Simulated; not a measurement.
# CdCu2GeSe4: relaxation and properties, part 2 of 3

The task, for CdCu2GeSe4: find the equilibrium cell, compute bands, density of states and charges and compare with the cell as listed.

DFT r2SCAN, scalar-relativistic, plane waves, PAW. Earlier steps stand in the parts before.

## 3. Full relaxation

input.yaml

```yaml
crystal:
  lattice:
    - [-2.8741, 2.8741, 5.52665]
    - [2.8741, -2.8741, 5.52665]
    - [2.8741, 2.8741, -5.52665]
  atoms:
    - { symbol: Cd, position: [0.0, 0.0, 0.0] }
    - { symbol: Cu, position: [0.25, 0.75, 0.5] }
    - { symbol: Cu, position: [0.75, 0.25, 0.5] }
    - { symbol: Ge, position: [0.5, 0.5, 0.0] }
    - { symbol: Se, position: [0.4042, 0.4042, 0.541] }
    - { symbol: Se, position: [0.5958, 0.1368, 0.0] }
    - { symbol: Se, position: [0.8632, 0.8632, 0.459] }
    - { symbol: Se, position: [0.1368, 0.5958, 0.0] }
basis:
  ecutwfc: 500
kpoints:
  mp_grid: { grid: [10, 10, 10] }
hamiltonian:
  xc: r2scan
scf:
  occupations: { method: gaussian, width: 0.01 }
output:
  forces: true
  stress: true
  eigenvalues: true
relax:
  adjacent_minimum: "off"
  f_tol: 0.005
  max_steps: 80
  cell: { stress_tol: 0.05 }
```

The run is started by

```
$ dft run input.yaml --threads 2 --pin off --max-ram 5120MiB --backend cpu --events-out ev --progress --plain --runs-dir out
```

Log:

```text
Warning: RAYON_NUM_THREADS=2 ignored (pool sized by the plan → 2); use --threads N
Engine: dft, x86_64-unknown-linux-gnu
Pseudopotentials: kind: paw
Pseudopotential: Cd, paw, valence charge 20, recommended cutoff 500 eV (meta_gga), Cd.paw
Pseudopotential: Cu, paw, valence charge 19, recommended cutoff 500 eV (meta_gga), Cu.paw
Pseudopotential: Ge, paw, valence charge 14, recommended cutoff 500 eV (meta_gga), Ge.paw
Pseudopotential: Se, paw, valence charge 16, recommended cutoff 500 eV (meta_gga), Se.paw
Functional definition: r2SCAN
  parameter k0 = 0.174
  parameter k1 = 0.065
  parameter a1 = 4.9479
  exchange = r2scan_x(k0 = k0, k1 = k1, a1 = a1)
  correlation = r2scan_c
Crystal: 8 atoms, lattice volume = 182.610 Å³
Basis set: ecut = 500 eV, 4661 PW (Γ), exchange–correlation on 216×216×216 points (64 copies of the dense FFT grid, shifted against one another)
Bands: 82, of which v1, the nominal top of the filled ones, is band 68 counted from 1 (67 counted from 0)
Symmetry: 8 space group operations
Space group: I-42m (ITA 121), of the structure as read, at distance tolerance 5.7e-5 Å
k-points: 102 of 1000 (time reversal used)
Non-local potential: Cd, projectors of the file, l = 0: 3, l = 1: 2, l = 2: 2, l = 3: 1
Non-local potential: Cu, projectors of the file, l = 0: 3, l = 1: 2, l = 2: 3, l = 3: 1
Non-local potential: Ge, projectors of the file, l = 0: 2, l = 1: 2, l = 2: 3, l = 3: 1
Non-local potential: Se, projectors of the file, l = 0: 2, l = 1: 2, l = 2: 3, l = 3: 1
PAW form: soft (Blöchl's): semilocal exchange-correlation on the pseudo side does not see the compensation charge
PAW frozen core: Cd, regenerated for the run's functional (the file was generated under x = pbe(κ = 0.804, μ = 0.2195149727645171), c = pbe(β = 0.06672455060314922))
PAW frozen core: Cu, regenerated for the run's functional (the file was generated under x = pbe(κ = 0.804, μ = 0.2195149727645171), c = pbe(β = 0.06672455060314922))
PAW frozen core: Ge, regenerated for the run's functional (the file was generated under x = pbe(κ = 0.804, μ = 0.2195149727645171), c = pbe(β = 0.06672455060314922))
PAW frozen core: Se, regenerated for the run's functional (the file was generated under x = pbe(κ = 0.804, μ = 0.2195149727645171), c = pbe(β = 0.06672455060314922))
PAW one-centre angular grid: Cd, 590 points (default); XC on 160 Gauss nodes
PAW one-centre angular grid: Cu, 590 points (default); XC on 160 Gauss nodes
PAW one-centre angular grid: Ge, 590 points (default); XC on 160 Gauss nodes
PAW one-centre angular grid: Se, 590 points (default); XC on 160 Gauss nodes
Initial density: superposition of atomic densities (neutral atoms: chi_scale 0, normalization atom), corrected by the library's trained network
Initial wavefunctions: pseudopotential atomic-orbital guess
Functional: x = r2scan, c = r2scan; τ floored in thin density (d = 2e-4 eV/Å³)
SCF iter   1: F=—  HF=-47749.448004 eV  |F-HF|=—  |Δ(HF+E_count)|=         —  Δρ=2.09e-2  dr2=5.27e-1  dr2_τ=2.68e-2  ethr=1.77e-3  ⟨swp⟩=6.0  Hψ=30116  notcnv=0  defer=10
preconditioner: auto → Resta (q_TF=auto, 2.598 Å⁻¹)  ε∞=5.1  [insulator: Δε(μ)=0.447 eV  Ē_g=10.739 eV  σ=0.010 eV  W_gap=1.00  n_scr=60 (ndim 8)  ℏωp=21.6 eV  f_vac=0.143  D(μ)=0.00/eV (n_scr^D=0)  ε∞_Penn≈5.1]
SCF iter   2: F=—  HF=-47749.477064 eV  |F-HF|=—  |Δ(HF+E_count)|=   2.91e-2  Δρ=1.57e-2  dr2=2.71e-1  dr2_τ=3.85e-3  ethr=3.88e-4  ⟨swp⟩=2.2  Hψ=17241  notcnv=0  defer=854
SCF iter   3: F=—  HF=-47749.401408 eV  |F-HF|=—  |Δ(HF+E_count)|=   7.57e-2  Δρ=5.24e-3  dr2=3.71e-2  dr2_τ=5.42e-4  ethr=1.99e-4  ⟨swp⟩=2.0  Hψ=15020  notcnv=0  defer=854
SCF iter   4: F=—  HF=-47749.396649 eV  |F-HF|=—  |Δ(HF+E_count)|=   4.76e-3  Δρ=7.58e-4  dr2=9.75e-4  dr2_τ=4.22e-5  ethr=2.73e-5  ⟨swp⟩=2.0  Hψ=11005  notcnv=0  defer=862
SCF iter   5: F=—  HF=-47749.396885 eV  |F-HF|=—  |Δ(HF+E_count)|=   2.36e-4  Δρ=6.02e-4  dr2=5.41e-4  dr2_τ=1.03e-5  ethr=7.17e-7  ⟨swp⟩=2.0  Hψ=11692  notcnv=0  defer=862
SCF iter   6: F=—  HF=-47749.397044 eV  |F-HF|=—  |Δ(HF+E_count)|=   1.59e-4  Δρ=2.65e-4  dr2=9.17e-5  dr2_τ=9.17e-7  ethr=3.98e-7  ⟨swp⟩=2.0  Hψ=10231  notcnv=0  defer=862
SCF iter   7: F=—  HF=-47749.397116 eV  |F-HF|=—  |Δ(HF+E_count)|=   7.23e-5  Δρ=1.22e-4  dr2=2.16e-5  dr2_τ=9.57e-8  ethr=6.75e-8  ⟨swp⟩=2.5  Hψ=10038  notcnv=0  defer=862
SCF iter   8: F=—  HF=-47749.397117 eV  |F-HF|=—  |Δ(HF+E_count)|=   6.40e-7  Δρ=1.62e-5  dr2=7.20e-7  dr2_τ=1.89e-8  ethr=1.59e-8  ⟨swp⟩=2.0  Hψ=9554  notcnv=0  defer=862
SCF iter   9: F=-47749.397117 eV  HF=-47749.397117 eV  |F-HF|=1.01e-8  |Δ(HF+E_count)|=   1.78e-7  Δρ=4.19e-6  dr2=5.46e-8  dr2_τ=1.24e-9  ethr=7.35e-11  ⟨swp⟩=8.2  Hψ=38709  notcnv=0
SCF 1 converged in 9 iterations: F = -47749.397117 eV  dr2 = 5.46e-8
relax step   1: F+E_penalty+E_count = -47749.39711670 eV  Δ(F+E_penalty+E_count) = +0.000e0 eV  max|allowed force component| = 1.998e-1 eV/Å  Δτ_max = 0.0000 Å  P = +0.908 GPa  Ω = 182.610 Å³  (9 SCF iters, dr2 threshold 1.00e-7 eV, accepted)
Crystal: 8 atoms, lattice volume = 184.853 Å³
Basis set: ecut = 500 eV, 4757 PW (Γ), exchange–correlation on 216×216×216 points (64 copies of the dense FFT grid, shifted against one another)
Initial density: handed on by an earlier stage of this run
Initial wavefunctions: those handed on with the density
iter 1 solved again at ethr=2.59e-6 eV; its pass at ethr=3.10e-3 eV (dr2=3.52e-3 eV) is discarded
SCF iter   1: F=—  HF=-47749.396330 eV  |F-HF|=—  |Δ(HF+E_count)|=         —  Δρ=1.37e-3  dr2=3.63e-3  dr2_τ=1.08e-2  ethr=2.59e-6  ⟨swp⟩=3.1  Hψ=35584  notcnv=0
preconditioner: auto → Resta (q_TF=auto, 2.592 Å⁻¹)  ε∞=5.2  [insulator: Δε(μ)=0.168 eV  Ē_g=10.514 eV  σ=0.010 eV  W_gap=1.00  n_scr=60 (ndim 8)  ℏωp=21.5 eV  f_vac=0.151  D(μ)=0.00/eV (n_scr^D=0)  ε∞_Penn≈5.2]
SCF iter   2: F=—  HF=-47749.410433 eV  |F-HF|=—  |Δ(HF+E_count)|=   1.41e-2  Δρ=7.27e-4  dr2=6.94e-4  dr2_τ=1.52e-5  ethr=2.59e-6  ⟨swp⟩=3.1  Hψ=16417  notcnv=0
SCF iter   3: F=—  HF=-47749.410551 eV  |F-HF|=—  |Δ(HF+E_count)|=   1.18e-4  Δρ=6.22e-4  dr2=5.27e-4  dr2_τ=3.43e-6  ethr=5.11e-7  ⟨swp⟩=2.0  Hψ=16422  notcnv=0
SCF iter   4: F=—  HF=-47749.410562 eV  |F-HF|=—  |Δ(HF+E_count)|=   1.14e-5  Δρ=3.88e-4  dr2=1.79e-4  dr2_τ=2.86e-6  ethr=3.88e-7  ⟨swp⟩=2.0  Hψ=16657  notcnv=0
SCF iter   5: F=—  HF=-47749.410546 eV  |F-HF|=—  |Δ(HF+E_count)|=   1.66e-5  Δρ=1.29e-4  dr2=2.43e-5  dr2_τ=4.05e-7  ethr=1.32e-7  ⟨swp⟩=2.0  Hψ=9828  notcnv=0
SCF iter   6: F=—  HF=-47749.410550 eV  |F-HF|=—  |Δ(HF+E_count)|=   4.17e-6  Δρ=3.69e-5  dr2=2.38e-6  dr2_τ=3.61e-8  ethr=1.78e-8  ⟨swp⟩=2.0  Hψ=10296  notcnv=0
SCF iter   7: F=-47749.410550 eV  HF=-47749.410550 eV  |F-HF|=6.38e-8  |Δ(HF+E_count)|=   3.37e-7  Δρ=9.38e-6  dr2=2.16e-7  dr2_τ=4.06e-9  ethr=5.88e-10  ⟨swp⟩=5.0  Hψ=35014  notcnv=0
SCF 2 converged in 7 iterations: F = -47749.410550 eV  dr2 = 2.16e-7
relax step   2: F+E_penalty+E_count = -47749.41055015 eV  Δ(F+E_penalty+E_count) = -1.343e-2 eV  max|allowed force component| = 4.870e-2 eV/Å  Δτ_max = 0.0178 Å  P = -0.018 GPa  Ω = 184.853 Å³  energy of the carried Pulay correction = -5.280e-4 eV  (7 SCF iters, dr2 threshold 8.00e-7 eV, accepted)
Crystal: 8 atoms, lattice volume = 184.778 Å³
Basis set: ecut = 500 eV, 4709 PW (Γ), exchange–correlation on 216×216×216 points (64 copies of the dense FFT grid, shifted against one another)
iter 1 solved again at ethr=2.06e-7 eV; its pass at ethr=3.10e-3 eV (dr2=2.80e-4 eV) is discarded
SCF iter   1: F=—  HF=-47749.411002 eV  |F-HF|=—  |Δ(HF+E_count)|=         —  Δρ=4.80e-4  dr2=2.69e-4  dr2_τ=6.27e-4  ethr=2.06e-7  ⟨swp⟩=3.0  Hψ=35180  notcnv=0
preconditioner: auto → Resta (q_TF=auto, 2.592 Å⁻¹)  ε∞=5.2  [insulator: Δε(μ)=0.155 eV  Ē_g=10.526 eV  σ=0.010 eV  W_gap=1.00  n_scr=60 (ndim 8)  ℏωp=21.5 eV  f_vac=0.150  D(μ)=0.00/eV (n_scr^D=0)  ε∞_Penn≈5.2]
SCF iter   2: F=—  HF=-47749.411530 eV  |F-HF|=—  |Δ(HF+E_count)|=   5.28e-4  Δρ=2.57e-4  dr2=7.56e-5  dr2_τ=1.02e-6  ethr=1.98e-7  ⟨swp⟩=2.0  Hψ=15727  notcnv=0
SCF iter   3: F=—  HF=-47749.411604 eV  |F-HF|=—  |Δ(HF+E_count)|=   7.44e-5  Δρ=2.74e-4  dr2=8.64e-5  dr2_τ=5.22e-7  ethr=5.56e-8  ⟨swp⟩=2.0  Hψ=15426  notcnv=0
SCF iter   4: F=—  HF=-47749.411592 eV  |F-HF|=—  |Δ(HF+E_count)|=   1.21e-5  Δρ=4.11e-5  dr2=2.92e-6  dr2_τ=5.22e-8  ethr=5.56e-8  ⟨swp⟩=2.0  Hψ=11412  notcnv=0
SCF iter   5: F=—  HF=-47749.411594 eV  |F-HF|=—  |Δ(HF+E_count)|=   2.01e-6  Δρ=1.46e-5  dr2=4.15e-7  dr2_τ=1.59e-8  ethr=2.15e-9  ⟨swp⟩=2.0  Hψ=11526  notcnv=0
SCF iter   6: F=-47749.411594 eV  HF=-47749.411594 eV  |F-HF|=4.83e-9  |Δ(HF+E_count)|=   8.02e-8  Δρ=4.64e-6  dr2=4.24e-8  dr2_τ=7.26e-10  ethr=1.09e-10  ⟨swp⟩=4.1  Hψ=28514  notcnv=0
SCF 3 converged in 6 iterations: F = -47749.411594 eV  dr2 = 4.24e-8
relax step   3: F+E_penalty+E_count = -47749.41159428 eV  Δ(F+E_penalty+E_count) = -1.044e-3 eV  max|allowed force component| = 5.767e-3 eV/Å  Δτ_max = 0.0072 Å  P = -0.016 GPa  Ω = 184.778 Å³  energy of the carried Pulay correction = -5.105e-4 eV  (6 SCF iters, dr2 threshold 1.48e-7 eV, accepted)
[... 10 lines left out ...]
relax step   4: F+E_penalty+E_count = -47749.41161254 eV  Δ(F+E_penalty+E_count) = -1.827e-5 eV  max|allowed force component| = 1.249e-3 eV/Å  Δτ_max = 0.0005 Å  P = -0.006 GPa  Ω = 184.746 Å³  energy of the carried Pulay correction = -5.030e-4 eV  (6 SCF iters, dr2 threshold 2.08e-9 eV, accepted)
Initial wavefunctions: pseudopotential atomic-orbital guess (no wavefunctions were taken with the density)
iter 1 solved again at ethr=1.28e-7 eV; its pass at ethr=3.10e-3 eV (dr2=1.73e-4 eV) is discarded
SCF iter   1: F=—  HF=-47749.411980 eV  |F-HF|=—  |Δ(HF+E_count)|=         —  Δρ=8.14e-5  dr2=3.12e-7  dr2_τ=4.80e-7  ethr=1.28e-7  ⟨swp⟩=3.1  Hψ=51221  notcnv=0
preconditioner: auto → Resta (q_TF=auto, 2.592 Å⁻¹)  ε∞=5.2  [insulator: Δε(μ)=0.157 eV  Ē_g=10.528 eV  σ=0.010 eV  W_gap=1.00  n_scr=60 (ndim 8)  ℏωp=21.5 eV  f_vac=0.150  D(μ)=0.00/eV (n_scr^D=0)  ε∞_Penn≈5.2]
SCF iter   2: F=—  HF=-47749.412130 eV  |F-HF|=—  |Δ(HF+E_count)|=   1.50e-4  Δρ=4.44e-5  dr2=4.09e-7  dr2_τ=9.07e-7  ethr=2.30e-10  ⟨swp⟩=2.0  Hψ=15300  notcnv=0
SCF iter   3: F=—  HF=-47749.412142 eV  |F-HF|=—  |Δ(HF+E_count)|=   1.21e-5  Δρ=1.95e-5  dr2=2.63e-7  dr2_τ=8.61e-8  ethr=2.30e-10  ⟨swp⟩=2.0  Hψ=15300  notcnv=0
SCF iter   4: F=—  HF=-47749.412143 eV  |F-HF|=—  |Δ(HF+E_count)|=   1.16e-6  Δρ=8.03e-7  dr2=3.26e-10  dr2_τ=1.18e-10  ethr=1.93e-10  ⟨swp⟩=2.0  Hψ=14994  notcnv=0
SCF iter   5: F=—  HF=-47749.412143 eV  |F-HF|=—  |Δ(HF+E_count)|=   1.51e-9  Δρ=1.13e-6  dr2=9.79e-10  dr2_τ=2.22e-10  ethr=1.00e-12  ⟨swp⟩=4.0  Hψ=29580  notcnv=0
SCF iter   6: F=—  HF=-47749.412143 eV  |F-HF|=—  |Δ(HF+E_count)|=   1.94e-9  Δρ=5.15e-7  dr2=8.23e-11  dr2_τ=1.20e-10  ethr=1.00e-12  ⟨swp⟩=2.0  Hψ=12036  notcnv=0
SCF iter   7: F=-47749.412143 eV  HF=-47749.412143 eV  |F-HF|=7.28e-12  |Δ(HF+E_count)|=   1.72e-9  Δρ=6.74e-8  dr2=3.63e-12  dr2_τ=8.29e-13  ethr=1.00e-12  ⟨swp⟩=4.0  Hψ=25426  notcnv=0
SCF 5 converged in 7 iterations: F = -47749.412143 eV  dr2 = 3.63e-12
relax step   5: F+E_penalty+E_count = -47749.41214311 eV  Δ(F+E_penalty+E_count) = -5.306e-4 eV  max|allowed force component| = 1.241e-3 eV/Å  Δτ_max = 0.0000 Å  P = -0.003 GPa  Ω = 184.746 Å³  stress off target by 4.48e-3 GPa  SCF on the basis re-selected at this cell (its energy is not comparable with the rows above)  (7 SCF iters)
basis re-selected at this cell: Δ(F+E_penalty+E_count) = -5.306e-4 eV, ΔP = +0.003 GPa vs the last step (what re-selecting the basis moved, of the pressure what is left beyond the Pulay correction that the steps carried, after the strain that the cell walked since its last selection, with what the two solves' SCF thresholds leave and, on support functions, any second-order correction that the steps lacked; it is no measure of the basis error at this ecutwfc). This SCF's stress stands 4.48e-3 GPa from its target on what of the cell is left free (relax.cell.stress_tol is 5.00e-2 GPa) and its largest allowed force component is 1.24e-3 eV/Å (relax.f_tol is 5.00e-3 eV/Å): within both
SCF converged after 7 iterations
Free energy (F): -47749.412143 eV
Harris-Foulkes:  -47749.412143 eV  (|F-HF|=7.28e-12)
Internal energy: -47749.412143 eV  (E = F + TS)
E sigma→0 (E₀):  -47749.412143 eV
Fermi energy:    8.792841 eV
--- Per-component energies (eV) ---
  E_band       = -3289.413883
  E_kinetic    = 1690.334657
  E_local      = -27059.301812  (includes V_loc(G=0)·N_el)
  E_nonlocal   = -1114.117360
  E_hartree    = 12595.570856
  E_xc         = -794.773285
  E_vxc        = -980.932342  (∫ρ·V_xc dr)
  E_paw        = -17215.406400  (= ΣΔE_a)
  E_vpaw       = -1075.775870  (= ΣTr[D̂ρ^β])
  E_aug_tail   = -0.000513  (compensation charges beyond the density's cutoff)
  E_vtau       = 59.237736  (kinetic-family band-sum trace: ∫τ·v_τ [+ j·A + Jᵃ·Aᵃ] dr)
  E_ewald      = -15842.406452
  E_core_change = -9.311833  (= ΣΔE_core)
  E_smearing   = -0.000000  (= −TS)
  E_closure    = -0.000000  (closes the sum)
  Σ components = -47749.412143   (vs F -47749.412143, Δ=0.00e0)
--- Forces (eV/Å), atoms counted from 1 ---
  atom   1  Cd     0.00000000     0.00000000     0.00000000
  atom   2  Cu     0.00000000     0.00000000     0.00000000
  atom   3  Cu     0.00000000    -0.00000000     0.00000000
  atom   4  Ge     0.00000000    -0.00000000    -0.00000000
  atom   5  Se    -0.00019437    -0.00019437     0.00124149
  atom   6  Se    -0.00019437     0.00019437    -0.00124149
  atom   7  Se     0.00019437     0.00019437     0.00124149
  atom   8  Se     0.00019437    -0.00019437    -0.00124149
  max |Σ_I F_I| component: 4.25e-17 eV/Å
--- Stress (GPa, compression-positive) ---
       -0.004481      -0.000000       0.000000
       -0.000000      -0.004481      -0.000000
        0.000000      -0.000000      -0.000536
  P = ⅓ Tr σ = -0.0032 GPa (-0.032 kbar)
--- Band table (eV; the first three rows and the last of 102) ---
  k-point 0: bands = ["-106.7350", "-106.7350", "-96.8175", "-62.6114", "-62.6114", "-62.6113", "-62.6113", "-62.5448", "-62.5448", "-57.0032", "-56.9625", "-56.9625", "-40.1555", "-40.1554", "-40.1552", "-40.1552", "-40.1224", "-40.1224", "-40.1220", "-40.1220", "-40.1028", "-40.1028", "-40.1028", "-40.1027", "-40.0043", "-40.0042", "-40.0040", "-40.0040", "-40.0037", "-40.0036", "-40.0036", "-40.0036", "-17.5275", "-17.5275", "-17.5192", "-17.4917", "-17.4892", "-6.4431", "-4.9890", "-4.9836", "-4.9836", "-0.5795", "-0.2870", "-0.2760", "-0.2760", "-0.2263", "-0.0510", "3.3873", "3.5520", "3.7266", "4.0200", "4.0200", "4.7569", "5.1725", "5.1725", "5.3759", "5.9486", "5.9486", "6.7367", "6.8024", "6.8096", "6.8096", "6.8384", "7.0712", "7.1295", "8.7141", "8.7141", "8.7142", "8.8709", "10.7584", "11.8117", "12.0318", "12.4212", "12.4212", "13.6138", "13.8878", "13.8878", "15.7479", "16.1647", "16.1647", "16.2546", "16.3774"]
  k-point 1: bands = ["-106.7350", "-106.7350", "-96.8175", "-62.6114", "-62.6114", "-62.6113", "-62.6113", "-62.5448", "-62.5448", "-57.0032", "-56.9625", "-56.9625", "-40.1555", "-40.1554", "-40.1552", "-40.1552", "-40.1224", "-40.1224", "-40.1221", "-40.1220", "-40.1028", "-40.1028", "-40.1028", "-40.1027", "-40.0043", "-40.0042", "-40.0040", "-40.0040", "-40.0037", "-40.0036", "-40.0036", "-40.0036", "-17.5275", "-17.5275", "-17.5192", "-17.4917", "-17.4892", "-6.4043", "-5.0308", "-5.0055", "-4.9798", "-0.6029", "-0.3002", "-0.2775", "-0.2725", "-0.2232", "0.0121", "3.3438", "3.5254", "3.6351", "4.0780", "4.2195", "4.7832", "5.1031", "5.1925", "5.3891", "5.6857", "5.9159", "6.7590", "6.7874", "6.8130", "6.8693", "6.9299", "7.1053", "7.2539", "8.1371", "8.5528", "8.6848", "9.4597", "10.9887", "11.6680", "12.2945", "12.3875", "12.5273", "13.8160", "13.9319", "13.9370", "15.3108", "15.9466", "15.9636", "16.7966", "17.1091"]
  k-point 2: bands = ["-106.7350", "-106.7350", "-96.8175", "-62.6114", "-62.6113", "-62.6113", "-62.6113", "-62.5448", "-62.5448", "-57.0032", "-56.9625", "-56.9625", "-40.1555", "-40.1554", "-40.1552", "-40.1552", "-40.1224", "-40.1224", "-40.1221", "-40.1221", "-40.1028", "-40.1028", "-40.1028", "-40.1027", "-40.0043", "-40.0042", "-40.0041", "-40.0040", "-40.0037", "-40.0036", "-40.0036", "-40.0036", "-17.5275", "-17.5275", "-17.5192", "-17.4916", "-17.4892", "-6.2967", "-5.1140", "-5.0618", "-4.9982", "-0.6286", "-0.2985", "-0.2803", "-0.2679", "-0.2163", "0.0949", "3.2235", "3.2290", "3.8778", "4.1202", "4.5367", "4.8448", "4.8625", "5.2248", "5.3491", "5.5282", "5.8486", "6.7481", "6.7774", "6.8787", "6.9241", "7.1570", "7.1776", "7.5925", "7.6122", "8.1493", "8.5948", "9.9017", "11.3280", "11.6910", "12.2791", "12.5881", "12.9467", "14.0578", "14.1067", "14.3685", "14.6082", "16.0679", "16.0978", "16.3253", "17.5267"]
  k-point 101: bands = ["-106.7350", "-106.7350", "-96.8175", "-62.6114", "-62.6114", "-62.6113", "-62.6113", "-62.5448", "-62.5448", "-57.0032", "-56.9625", "-56.9625", "-40.1558", "-40.1552", "-40.1552", "-40.1551", "-40.1225", "-40.1223", "-40.1220", "-40.1220", "-40.1029", "-40.1028", "-40.1028", "-40.1026", "-40.0043", "-40.0042", "-40.0040", "-40.0040", "-40.0038", "-40.0036", "-40.0036", "-40.0035", "-17.5275", "-17.5275", "-17.5192", "-17.4916", "-17.4892", "-6.0155", "-5.6037", "-4.9924", "-4.9924", "-0.3803", "-0.3497", "-0.3003", "-0.3003", "-0.2384", "0.0580", "3.4156", "3.5007", "3.8679", "4.2968", "4.2968", "5.1472", "5.1472", "5.1801", "5.2825", "6.2217", "6.2217", "6.3818", "6.7366", "6.8245", "6.9022", "6.9022", "7.1002", "7.3705", "7.4871", "8.0183", "8.0183", "10.2231", "11.0150", "11.0150", "11.2988", "11.4305", "12.9539", "13.1329", "13.3081", "14.8359", "14.8359", "15.9763", "16.7270", "17.1185", "17.1185"]
--- Relaxed structure (4 steps of the walk, 4 accepted, 1 SCFs on fresh bases) ---
  F+E_penalty+E_count = -47749.41214311 eV   max|allowed force component| = 1.241e-3 eV/Å   (the final SCF, on the basis selected at the relaxed cell)
  cell:  # Å, volume = 184.7464 Å³
    - [-2.8871104154369434, 2.8871104154369434, 5.541013375060552]
    - [2.8871104154369434, -2.8871104154369434, 5.541013375060552]
    - [2.8871104154369434, 2.8871104154369434, -5.541013375060552]
  atoms:
    - { symbol: Cd, position: [3.489291735717775e-21, 3.7840041490836725e-21, 9.725509641067685e-21] }
    - { symbol: Cu, position: [0.25000000000000006, 0.75, 0.5] }
    - { symbol: Cu, position: [0.75, 0.25000000000000006, 0.5] }
    - { symbol: Ge, position: [0.5, 0.5, 9.725509641068429e-21] }
    - { symbol: Se, position: [0.40465496649384375, 0.40465496649384375, 0.5387457506437089] }
    - { symbol: Se, position: [0.5953450335061563, 0.13409078414986514, 0.0] }
    - { symbol: Se, position: [0.8659092158501349, 0.8659092158501349, 0.4612542493562912] }
    - { symbol: Se, position: [0.13409078414986514, 0.5953450335061563, 0.0] }
```

Wall time 12 min (2 threads of Intel Xeon Platinum 8488C (Sapphire Rapids), shared host); peak memory 2 GiB.

Relaxation path:

| step | energy from step 1 (eV/cell) | largest force component (eV/Å) | pressure (GPa) | volume (Å³) |
| --- | --- | --- | --- | --- |
| 1 | 0.0000 | 0.1998 | 0.91 | 182.61 |
| 2 | -0.0134 | 0.0487 | -0.02 | 184.85 |
| 3 | -0.0145 | 0.0058 | -0.02 | 184.78 |
| 4 | -0.0145 | 0.0012 | -0.01 | 184.75 |
| 5 | -0.0150 | 0.0012 | 0.00 | 184.75 |

Step 1 is the start. Step 5 repeats the geometry before it on a plane-wave basis chosen anew for that cell, so its energy need not be comparable with the rows above.

Lengths and angles in the start's conventional setting:

|  | before | after | change |
| --- | --- | --- | --- |
| a (Å) | 5.748 | 5.774 | +0.5 % |
| b (Å) | 5.748 | 5.774 | +0.5 % |
| c (Å) | 11.053 | 11.082 | +0.3 % |
| volume (Å³/atom) | 22.83 | 23.09 | +1.2 % |
| shortest distance (Å) | 2.380 | 2.407 | +1.1 % |
| space group (0.01 Å) | I-42m | I-42m | same |

Forces and stress were held to the start's 8 operations: a distortion of lower symmetry was not tested.

(Continued in part 3 of 3.)
